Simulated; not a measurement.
# SrAgB: from a guess to a relaxed structure

Aim: relax a trial structure of SrAgB and see where it ends.

Program: an electronic-structure code. Level of theory: DFT PBE, scalar-relativistic, plane waves, PAW. These are calculated values, not measurements.

## Step 1: The structure to begin with

The structure is hexagonal, space group P-6m2 (No. 187). The conventional cell has a = 3.978 Å, b = 3.978 Å, c = 3.877 Å, α = 90.00°, β = 90.00°, γ = 120.00°. Around Sr (site symmetry -6m2) lie 6 B at 3.01 Å and 6 Ag at 3.01 Å. Ag (site symmetry -6m2) is surrounded by 3 B at 2.30 Å. Around B (site symmetry -6m2) lie 3 Ag at 2.30 Å and 6 Sr at 3.01 Å.

Structure file:

```
Sr Ag B
1.0
     3.97793    0.00000    0.00000
    -1.98897    3.44499    0.00000
     0.00000    0.00000    3.87728
Sr Ag B
1 1 1
Direct
  0.66667 0.33333 0.50000
  0.00000 0.00000 0.00000
  0.33333 0.66667 0.00000
```

The cell is invented: species swapped into a database cell of DyNiAs (P-6m2, No. 187), with Sr on the Dy sites, B on the Ni sites and Ag on the As sites. The dimensions are guesses.

## Step 2: Probe: one point on a coarse mesh

Contents of input.yaml:

```yaml
crystal:
  lattice:
    - [3.97793307, 0.0, 0.0]
    - [-1.98896654, 3.4449911, 0.0]
    - [0.0, 0.0, 3.8772759]
  atoms:
    - { symbol: Sr, position: [0.66666667, 0.33333333, 0.5] }
    - { symbol: Ag, position: [0.0, 0.0, 0.0] }
    - { symbol: B, position: [0.33333333, 0.66666667, 0.0] }
basis:
  ecutwfc: 420
kpoints:
  mp_grid: { grid: [6, 6, 4] }
hamiltonian:
  xc: pbe
scf:
  occupations: { method: gaussian, width: 0.1 }
  lower_state_search: "off"
output:
  forces: true
  stress: true
  eigenvalues: true
```

Started as:

```
$ dft run input.yaml --threads 1 --pin off --max-ram 2560MiB --backend cpu --events-out ev --progress --plain --runs-dir out
```

Log, shortened:

```text
[...]
SCF converged after 7 iterations
Free energy (F): -11289.215473 eV
[...]
E sigma→0 (E₀):  -11289.205121 eV
Entropy (-TS):   -0.020704 eV (-6.901 meV/atom)
Fermi energy:    12.573089 eV
[...]
--- Forces (eV/Å), atoms counted from 1 ---
  atom   1  Sr    -0.00000000     0.00000000     0.00000000
  atom   2  Ag    -0.00000000    -0.00000000     0.00000000
  atom   3  B      0.00000000     0.00000000     0.00000000
[...]
--- Stress (GPa, compression-positive) ---
       12.537270      -0.000000      -0.000000
       -0.000000      12.537270       0.000000
       -0.000000       0.000000      15.332549
  P = ⅓ Tr σ = 13.4690 GPa (134.690 kbar)
--- Band table (eV; the first three rows and the last of 21) ---
  k-point 0: bands = ["-80.5529", "-44.0341", "-43.9922", "-43.9922", "-21.9800", "-4.0160", "-4.0160", "-4.0158", "3.9482", "6.4664", "6.4664", "6.7024", "7.1702", "7.1702", "13.2827", "13.5229", "13.5229", "14.5174", "16.1245", "18.5066"]
[...]
```

It took 2.2 s on 1 thread of Intel Xeon Platinum 8259CL at 2.50GHz (Skylake/Cascade Lake), shared host; peak memory 0.38 GiB.

Read-out: pressure 13.5 GPa, largest force 0.00 eV/Å, gap on this mesh none (metal). A cheap, loose relaxation comes first.

## Step 3: Coarse relaxation

Edit input.yaml of step 2 so:

```diff
@@ -22 +22,6 @@
   eigenvalues: true
+relax:
+  adjacent_minimum: "off"
+  f_tol: 0.04
+  max_steps: 70
+  cell: { stress_tol: 0.4 }
```

Started as:

```
$ dft run input.yaml --threads 1 --pin off --max-ram 2560MiB --backend cpu --events-out ev --progress --plain --runs-dir out
```

Log:

```text
Warning: RAYON_NUM_THREADS=1 ignored (pool sized by the plan → 1); use --threads N
Engine: dft, x86_64-unknown-linux-gnu
Pseudopotentials: kind: paw
Pseudopotential: Sr, paw, valence charge 10, recommended cutoff 420 eV (normal), Sr.paw
Pseudopotential: Ag, paw, valence charge 19, recommended cutoff 420 eV (normal), Ag.paw
Pseudopotential: B, paw, valence charge 3, recommended cutoff 420 eV (normal), B.paw
Functional definition: PBE
  parameter kappa = 0.804
  parameter beta = 0.06672455060314922
  exchange = pbe_x(kappa = kappa, mu = beta*pi^2/3)
  correlation = pbe_c(beta = beta)
Crystal: 3 atoms, lattice volume = 53.134 Å³
Basis set: ecut = 420 eV, 1057 PW (Γ), exchange–correlation on 54×54×54 points (8 copies of the dense FFT grid, shifted against one another)
Bands: 20, of which v1, the nominal top of the filled ones, is band 16 counted from 1 (15 counted from 0)
Symmetry: 12 space group operations
Space group: P-6m2 (ITA 187), of the structure as read, at distance tolerance 3.8e-5 Å
k-points: 21 of 144 (time reversal used)
Non-local potential: Sr, projectors of the file, l = 0: 3, l = 1: 2, l = 2: 2
Non-local potential: Ag, projectors of the file, l = 0: 3, l = 1: 2, l = 2: 2, l = 3: 1
Non-local potential: B, projectors of the file, l = 0: 2, l = 1: 2, l = 2: 1
PAW form: soft (Blöchl's): semilocal exchange-correlation on the pseudo side does not see the compensation charge
PAW one-centre angular grid: Sr, 110 points (default); XC on 64 Gauss nodes
PAW one-centre angular grid: Ag, 590 points (default); XC on 64 Gauss nodes
PAW one-centre angular grid: B, 110 points (default); XC on 64 Gauss nodes
Initial density: superposition of atomic densities (neutral atoms: chi_scale 0, normalization atom), corrected by the library's trained network
Initial wavefunctions: pseudopotential atomic-orbital guess
Functional: x = pbe(κ = 0.804, μ = 0.2195149727645171), c = pbe(β = 0.06672455060314922)
SCF iter   1: F=—  HF=-11289.214062 eV  |F-HF|=—  |Δ(HF+E_count)|=         —  Δρ=4.08e-3  dr2=8.30e-3  ethr=1.77e-3  ⟨swp⟩=6.1  Hψ=2259  notcnv=0
preconditioner: auto → Kerker (q_TF=auto, 2.507 Å⁻¹)  [metal: Δε(μ)=0.069 eV  Ē_g=11.228 eV  σ=0.100 eV  W_gap=0.36  n_scr=20 (ndim 8)  ℏωp=23.9 eV  f_vac=0.000  D(μ)=4.11/eV (n_scr^D=58)]
SCF iter   2: F=—  HF=-11289.215338 eV  |F-HF|=—  |Δ(HF+E_count)|=   1.28e-3  Δρ=1.70e-3  dr2=1.17e-3  ethr=2.59e-5  ⟨swp⟩=2.0  Hψ=726  notcnv=0
SCF iter   3: F=—  HF=-11289.215423 eV  |F-HF|=—  |Δ(HF+E_count)|=   8.50e-5  Δρ=1.01e-3  dr2=4.96e-4  ethr=3.65e-6  ⟨swp⟩=2.0  Hψ=684  notcnv=0
SCF iter   4: F=—  HF=-11289.215471 eV  |F-HF|=—  |Δ(HF+E_count)|=   4.79e-5  Δρ=2.21e-4  dr2=4.29e-5  ethr=1.55e-6  ⟨swp⟩=1.7  Hψ=447  notcnv=0
SCF iter   5: F=—  HF=-11289.215473 eV  |F-HF|=—  |Δ(HF+E_count)|=   2.10e-6  Δρ=7.20e-5  dr2=3.63e-6  ethr=1.34e-7  ⟨swp⟩=2.3  Hψ=545  notcnv=0
SCF iter   6: F=—  HF=-11289.215473 eV  |F-HF|=—  |Δ(HF+E_count)|=   1.89e-7  Δρ=1.61e-5  dr2=2.22e-7  ethr=1.13e-8  ⟨swp⟩=2.3  Hψ=639  notcnv=0
SCF iter   7: F=-11289.215473 eV  HF=-11289.215473 eV  |F-HF|=6.14e-9  |Δ(HF+E_count)|=   8.03e-9  Δρ=5.78e-6  dr2=2.02e-8  ethr=3.13e-10  ⟨swp⟩=6.7  Hψ=1903  notcnv=0
SCF 1 converged in 7 iterations: F = -11289.215473 eV  dr2 = 2.02e-8
relax step   1: F+E_penalty+E_count = -11289.21547280 eV  Δ(F+E_penalty+E_count) = +0.000e0 eV  max|allowed force component| = 5.089e-17 eV/Å  Δτ_max = 0.0000 Å  P = +13.469 GPa  Ω = 53.134 Å³  (7 SCF iters, dr2 threshold 1.00e-7 eV, accepted)
Crystal: 3 atoms, lattice volume = 58.818 Å³
Basis set: ecut = 420 eV, 1177 PW (Γ), exchange–correlation on 54×54×54 points (8 copies of the dense FFT grid, shifted against one another)
Initial density: handed on by an earlier stage of this run
Initial wavefunctions: those handed on with the density
iter 1 solved again at ethr=9.11e-4 eV; its pass at ethr=3.10e-3 eV (dr2=2.92e-1 eV) is discarded
SCF iter   1: F=—  HF=-11289.600022 eV  |F-HF|=—  |Δ(HF+E_count)|=         —  Δρ=1.68e-2  dr2=2.97e-1  ethr=9.11e-4  ⟨swp⟩=1.0  Hψ=2476  notcnv=0
preconditioner: auto → Kerker (q_TF=auto, 2.465 Å⁻¹)  [metal: Δε(μ)=0.068 eV  Ē_g=11.093 eV  σ=0.100 eV  W_gap=0.34  n_scr=20 (ndim 8)  ℏωp=22.7 eV  f_vac=0.000  D(μ)=3.98/eV (n_scr^D=40)]
SCF iter   2: F=—  HF=-11289.531999 eV  |F-HF|=—  |Δ(HF+E_count)|=   6.80e-2  Δρ=5.84e-3  dr2=2.57e-2  ethr=9.11e-4  ⟨swp⟩=2.0  Hψ=646  notcnv=0
SCF iter   3: F=—  HF=-11289.525450 eV  |F-HF|=—  |Δ(HF+E_count)|=   6.55e-3  Δρ=2.96e-3  dr2=6.46e-3  ethr=8.04e-5  ⟨swp⟩=1.0  Hψ=588  notcnv=0
SCF iter   4: F=—  HF=-11289.523413 eV  |F-HF|=—  |Δ(HF+E_count)|=   2.04e-3  Δρ=6.96e-4  dr2=4.02e-4  ethr=2.02e-5  ⟨swp⟩=2.5  Hψ=689  notcnv=0
SCF iter   5: F=—  HF=-11289.523306 eV  |F-HF|=—  |Δ(HF+E_count)|=   1.08e-4  Δρ=2.02e-4  dr2=3.00e-5  ethr=1.26e-6  ⟨swp⟩=2.7  Hψ=727  notcnv=0
SCF iter   6: F=—  HF=-11289.523289 eV  |F-HF|=—  |Δ(HF+E_count)|=   1.73e-5  Δρ=4.16e-5  dr2=1.50e-6  ethr=9.38e-8  ⟨swp⟩=2.0  Hψ=619  notcnv=0
SCF iter   7: F=-11289.523289 eV  HF=-11289.523289 eV  |F-HF|=1.74e-8  |Δ(HF+E_count)|=   2.25e-7  Δρ=1.10e-5  dr2=1.28e-7  ethr=9.37e-10  ⟨swp⟩=7.7  Hψ=2111  notcnv=0
SCF 2 converged in 7 iterations: F = -11289.523289 eV  dr2 = 1.28e-7
relax step   2: F+E_penalty+E_count = -11289.52328878 eV  Δ(F+E_penalty+E_count) = -3.078e-1 eV  max|allowed force component| = 2.390e-16 eV/Å  Δτ_max = 0.0000 Å  P = +3.950 GPa  Ω = 58.818 Å³  energy of the carried Pulay correction = -2.060e-3 eV  (7 SCF iters, dr2 threshold 3.00e-7 eV, accepted)
Crystal: 3 atoms, lattice volume = 61.871 Å³
Basis set: ecut = 420 eV, 1191 PW (Γ), exchange–correlation on 54×54×54 points (8 copies of the dense FFT grid, shifted against one another)
iter 1 solved again at ethr=1.42e-4 eV; its pass at ethr=3.10e-3 eV (dr2=4.53e-2 eV) is discarded
SCF iter   1: F=—  HF=-11289.603084 eV  |F-HF|=—  |Δ(HF+E_count)|=         —  Δρ=6.84e-3  dr2=4.59e-2  ethr=1.42e-4  ⟨swp⟩=2.0  Hψ=2475  notcnv=0
preconditioner: auto → Kerker (q_TF=auto, 2.444 Å⁻¹)  [metal: Δε(μ)=0.046 eV  Ē_g=10.838 eV  σ=0.100 eV  W_gap=0.25  n_scr=20 (ndim 8)  ℏωp=22.1 eV  f_vac=0.000  D(μ)=3.31/eV (n_scr^D=28)]
SCF iter   2: F=—  HF=-11289.592915 eV  |F-HF|=—  |Δ(HF+E_count)|=   1.02e-2  Δρ=2.74e-3  dr2=5.20e-3  ethr=1.42e-4  ⟨swp⟩=2.0  Hψ=541  notcnv=0
SCF iter   3: F=—  HF=-11289.591726 eV  |F-HF|=—  |Δ(HF+E_count)|=   1.19e-3  Δρ=1.38e-3  dr2=1.62e-3  ethr=1.63e-5  ⟨swp⟩=1.2  Hψ=441  notcnv=0
SCF iter   4: F=—  HF=-11289.591201 eV  |F-HF|=—  |Δ(HF+E_count)|=   5.24e-4  Δρ=2.99e-4  dr2=8.71e-5  ethr=5.05e-6  ⟨swp⟩=2.6  Hψ=697  notcnv=0
SCF iter   5: F=—  HF=-11289.591133 eV  |F-HF|=—  |Δ(HF+E_count)|=   6.86e-5  Δρ=1.01e-4  dr2=8.19e-6  ethr=2.72e-7  ⟨swp⟩=2.4  Hψ=683  notcnv=0
SCF iter   6: F=—  HF=-11289.591133 eV  |F-HF|=—  |Δ(HF+E_count)|=   2.14e-7  Δρ=2.13e-5  dr2=4.53e-7  ethr=2.56e-8  ⟨swp⟩=2.0  Hψ=632  notcnv=0
SCF iter   7: F=-11289.591133 eV  HF=-11289.591133 eV  |F-HF|=1.71e-8  |Δ(HF+E_count)|=   1.47e-7  Δρ=6.78e-6  dr2=5.63e-8  ethr=9.37e-10  ⟨swp⟩=6.0  Hψ=1859  notcnv=0
SCF 3 converged in 7 iterations: F = -11289.591133 eV  dr2 = 5.63e-8
relax step   3: F+E_penalty+E_count = -11289.59113277 eV  Δ(F+E_penalty+E_count) = -6.784e-2 eV  max|allowed force component| = 1.099e-16 eV/Å  Δτ_max = 0.0000 Å  P = +0.597 GPa  Ω = 61.871 Å³  energy of the carried Pulay correction = -3.055e-3 eV  (7 SCF iters, dr2 threshold 3.00e-7 eV, accepted)
[... from here on, the SCF cycles and remarks between the steps are left out ...]
relax step   4: F+E_penalty+E_count = -11289.60579871 eV  Δ(F+E_penalty+E_count) = -1.467e-2 eV  max|allowed force component| = 1.303e-16 eV/Å  Δτ_max = 0.0000 Å  P = -0.334 GPa  Ω = 62.938 Å³  energy of the carried Pulay correction = -3.371e-3 eV  (6 SCF iters, dr2 threshold 3.00e-7 eV, accepted)
relax step   5: F+E_penalty+E_count = -11289.63353318 eV  Δ(F+E_penalty+E_count) = -2.773e-2 eV  max|allowed force component| = 1.241e-16 eV/Å  Δτ_max = 0.0000 Å  P = -1.087 GPa  Ω = 63.656 Å³  energy of the carried Pulay correction = -3.542e-3 eV  (6 SCF iters, dr2 threshold 3.00e-7 eV, accepted)
relax step   6: F+E_penalty+E_count = -11289.63303873 eV  Δ(F+E_penalty+E_count) = +4.944e-4 eV  max|allowed force component| = 4.183e-17 eV/Å  Δτ_max = 0.0000 Å  P = -0.071 GPa  Ω = 62.694 Å³  energy of the carried Pulay correction = -3.192e-3 eV  (6 SCF iters, dr2 threshold 3.00e-7 eV, rejected (line search))
relax step   7: F+E_penalty+E_count = -11289.63900552 eV  Δ(F+E_penalty+E_count) = -5.472e-3 eV  max|allowed force component| = 7.324e-17 eV/Å  Δτ_max = 0.0000 Å  P = +0.517 GPa  Ω = 62.112 Å³  energy of the carried Pulay correction = -3.035e-3 eV  (8 SCF iters, accepted)
relax step   8: F+E_penalty+E_count = -11289.64000097 eV  Δ(F+E_penalty+E_count) = -9.955e-4 eV  max|allowed force component| = 7.209e-17 eV/Å  Δτ_max = 0.0000 Å  P = -0.028 GPa  Ω = 62.627 Å³  energy of the carried Pulay correction = -3.194e-3 eV  (5 SCF iters, dr2 threshold 3.00e-7 eV, accepted)
relax step   9: F+E_penalty+E_count = -11289.65957120 eV  Δ(F+E_penalty+E_count) = -1.957e-2 eV  max|allowed force component| = 7.209e-17 eV/Å  Δτ_max = 0.0000 Å  P = +0.425 GPa  Ω = 62.627 Å³  stress off target by 1.04e0 GPa  SCF on the basis re-selected at this cell (its energy is not comparable with the rows above)  (6 SCF iters)
relax step  10: F+E_penalty+E_count = -11289.66168654 eV  Δ(F+E_penalty+E_count) = -2.115e-3 eV  max|allowed force component| = 1.076e-16 eV/Å  Δτ_max = 0.0000 Å  P = +0.140 GPa  Ω = 63.000 Å³  energy of the carried Pulay correction = -1.150e-4 eV  (5 SCF iters, dr2 threshold 3.00e-7 eV, accepted)
iter 1 solved again at ethr=1.89e-6 eV; its pass at ethr=3.10e-3 eV (dr2=6.04e-4 eV) is discarded
SCF iter   1: F=—  HF=-11289.661823 eV  |F-HF|=—  |Δ(HF+E_count)|=         —  Δρ=2.23e-5  dr2=1.59e-7  ethr=1.89e-6  ⟨swp⟩=3.1  Hψ=3394  notcnv=0
eigensolver tolerance schedule: the retry pair's looser diagonalisation over-reported the residual by 3797.72 of it (diagonalisation noise at an unbounded share of the residual, at the tolerance the schedule requests for it); recorded, not acted on — ethr = c·dr2/N_el stays at c = 1.0e-1
preconditioner: auto → Kerker (q_TF=auto, 2.437 Å⁻¹)  [metal: Δε(μ)=0.060 eV  Ē_g=10.724 eV  σ=0.100 eV  W_gap=0.33  n_scr=20 (ndim 8)  ℏωp=21.9 eV  f_vac=0.000  D(μ)=2.87/eV (n_scr^D=22)]
SCF iter   2: F=—  HF=-11289.661820 eV  |F-HF|=—  |Δ(HF+E_count)|=   2.33e-6  Δρ=1.21e-5  dr2=6.08e-8  ethr=4.97e-10  ⟨swp⟩=3.2  Hψ=938  notcnv=0
SCF iter   3: F=—  HF=-11289.661820 eV  |F-HF|=—  |Δ(HF+E_count)|=   8.58e-8  Δρ=4.48e-6  dr2=1.83e-8  ethr=1.90e-10  ⟨swp⟩=2.8  Hψ=628  notcnv=0
SCF iter   4: F=—  HF=-11289.661820 eV  |F-HF|=—  |Δ(HF+E_count)|=   2.08e-9  Δρ=2.03e-6  dr2=2.03e-9  ethr=5.72e-11  ⟨swp⟩=2.5  Hψ=607  notcnv=0
SCF iter   5: F=-11289.661820 eV  HF=-11289.661820 eV  |F-HF|=1.55e-10  |Δ(HF+E_count)|=   1.33e-9  Δρ=6.46e-7  dr2=3.50e-10  ethr=6.00e-12  ⟨swp⟩=5.8  Hψ=1775  notcnv=0
SCF 11 converged in 5 iterations: F = -11289.661820 eV  dr2 = 3.50e-10
relax step  11: F+E_penalty+E_count = -11289.66182038 eV  Δ(F+E_penalty+E_count) = -1.338e-4 eV  max|allowed force component| = 1.029e-16 eV/Å  Δτ_max = 0.0000 Å  P = +0.138 GPa  Ω = 63.000 Å³  stress off target by 3.33e-1 GPa  SCF on the basis re-selected at this cell (its energy is not comparable with the rows above)  (5 SCF iters)
basis re-selected at this cell: Δ(F+E_penalty+E_count) = -1.338e-4 eV, ΔP = -0.001 GPa vs the last step (what re-selecting the basis moved, of the pressure what is left beyond the Pulay correction that the steps carried, after the strain that the cell walked since its last selection, with what the two solves' SCF thresholds leave and, on support functions, any second-order correction that the steps lacked; it is no measure of the basis error at this ecutwfc). This SCF's stress stands 3.33e-1 GPa from its target on what of the cell is left free (relax.cell.stress_tol is 4.00e-1 GPa) and its largest allowed force component is 1.03e-16 eV/Å (relax.f_tol is 4.00e-2 eV/Å): within both
SCF converged after 5 iterations
Free energy (F): -11289.661820 eV
Harris-Foulkes:  -11289.661820 eV  (|F-HF|=1.55e-10)
Internal energy: -11289.647474 eV  (E = F + TS)
E sigma→0 (E₀):  -11289.654647 eV
Entropy (-TS):   -0.014346 eV (-4.782 meV/atom)
Fermi energy:    10.231822 eV
--- Per-component energies (eV) ---
  E_band       = -440.424751
  E_kinetic    = 813.451841
  E_local      = -3910.854506  (includes V_loc(G=0)·N_el)
  E_nonlocal   = 291.976956
  E_hartree    = 1624.624166
  E_xc         = -388.995564
  E_vxc        = -433.396731  (∫ρ·V_xc dr)
  E_paw        = -6672.491264  (= ΣΔE_a)
  E_vpaw       = -450.849989  (= ΣTr[D̂ρ^β])
  E_aug_tail   = 0.000304  (compensation charges beyond the density's cutoff)
  E_ewald      = -3047.359408
  E_smearing   = -0.014346  (= −TS)
  E_closure    = -0.000000  (closes the sum)
  Σ components = -11289.661820   (vs F -11289.661820, Δ=0.00e0)
--- Forces (eV/Å), atoms counted from 1 ---
  atom   1  Sr     0.00000000     0.00000000     0.00000000
  atom   2  Ag     0.00000000    -0.00000000     0.00000000
  atom   3  B      0.00000000     0.00000000     0.00000000
  max |Σ_I F_I| component: 1.35e-16 eV/Å
--- Stress (GPa, compression-positive) ---
        0.040710      -0.000000      -0.000000
       -0.000000       0.040710       0.000000
       -0.000000       0.000000       0.333418
  P = ⅓ Tr σ = 0.1383 GPa (1.383 kbar)
--- Band table (eV; the first three rows and the last of 21) ---
  k-point 0: bands = ["-82.5807", "-46.0347", "-46.0347", "-46.0000", "-24.9379", "-6.9388", "-6.8765", "-6.8765", "2.0141", "4.4470", "4.4470", "4.9851", "5.2586", "5.2586", "9.8904", "11.4106", "12.0428", "12.0428", "13.8235", "15.2696"]
  k-point 1: bands = ["-82.5807", "-46.0347", "-46.0347", "-46.0000", "-24.9365", "-6.9918", "-6.8745", "-6.8745", "2.2969", "4.4228", "4.4228", "5.2142", "5.2496", "5.2496", "8.2941", "12.4100", "12.4100", "12.6265", "14.3546", "14.5002"]
  k-point 2: bands = ["-82.5807", "-46.0347", "-46.0347", "-46.0001", "-24.9351", "-7.0436", "-6.8725", "-6.8725", "2.6048", "4.4012", "4.4012", "5.2371", "5.2371", "5.7087", "6.9668", "13.0392", "13.0392", "13.3249", "14.0003", "14.0003"]
  k-point 20: bands = ["-82.5806", "-46.0361", "-46.0361", "-45.9999", "-24.9052", "-7.1164", "-7.1108", "-6.9369", "3.2817", "4.9644", "5.0661", "5.0757", "5.0975", "6.8445", "7.0102", "8.8711", "10.1764", "11.0352", "15.7741", "15.7918"]
--- Relaxed structure (9 steps of the walk, 8 accepted, 2 SCFs on fresh bases) ---
  F+E_penalty+E_count = -11289.66182038 eV   max|allowed force component| = 1.029e-16 eV/Å   (the final SCF, on the basis selected at the relaxed cell)
  cell:  # Å, volume = 62.9998 Å³
    - [3.9676730803393196, 2.8793058393607835e-9, 1.3585718276678019e-34]
    - [-1.9838365426632119, 3.436105680045854, -1.8558436311677073e-34]
    - [1.3241946789314555e-34, -6.620973394657278e-35, 4.621010603125448]
  atoms:
    - { symbol: Sr, position: [0.6666666666666667, 0.33333333333333337, 0.5] }
    - { symbol: Ag, position: [-1.7926656882163989e-34, -6.584392896504539e-34, 0.0] }
    - { symbol: B, position: [0.33333333333333337, 0.6666666666666666, 2.6727647100921956e-51] }
```

Wall time 44 s (1 thread of Intel Xeon Platinum 8259CL at 2.50GHz (Skylake/Cascade Lake), shared host); peak memory 0.41 GiB.

The steps of the relaxation:

| step | E - E(step 1) (eV/cell) | largest force component (eV/Å) | pressure (GPa) | volume (Å³) |
| --- | --- | --- | --- | --- |
| 1 | 0.0000 | 0.0000 | 13.47 | 53.13 |
| 2 | -0.3078 | 0.0000 | 3.95 | 58.82 |
| 3 | -0.3757 | 0.0000 | 0.60 | 61.87 |
| 4 | -0.3903 | 0.0000 | -0.33 | 62.94 |
| 5 | -0.4181 | 0.0000 | -1.09 | 63.66 |
| 6 | -0.4176 | 0.0000 | -0.07 | 62.69 |
| 7 | -0.4235 | 0.0000 | 0.52 | 62.11 |
| 8 | -0.4245 | 0.0000 | -0.03 | 62.63 |
| 9 | -0.4441 | 0.0000 | 0.43 | 62.63 |
| 10 | -0.4462 | 0.0000 | 0.14 | 63.00 |
| 11 | -0.4463 | 0.0000 | 0.14 | 63.00 |

Step 1 is the start. Steps 9, 11 each repeat the geometry before them on a plane-wave basis chosen anew, so the energy can jump there without any move. Step 6 was tried and not accepted.

|  | before | after | change |
| --- | --- | --- | --- |
| a (Å) | 3.978 | 3.968 | -0.3 % |
| b (Å) | 3.978 | 3.968 | -0.3 % |
| c (Å) | 3.877 | 4.621 | +19.2 % |
| volume (Å³/atom) | 17.71 | 21.00 | +18.6 % |
| shortest distance (Å) | 2.297 | 2.291 | -0.3 % |
| space group (0.01 Å) | P-6m2 | P-6m2 | same |

Forces and stress were held to the start's 12 operations: a distortion of lower symmetry was not tested.

(Part 1 of 2 ends here.)
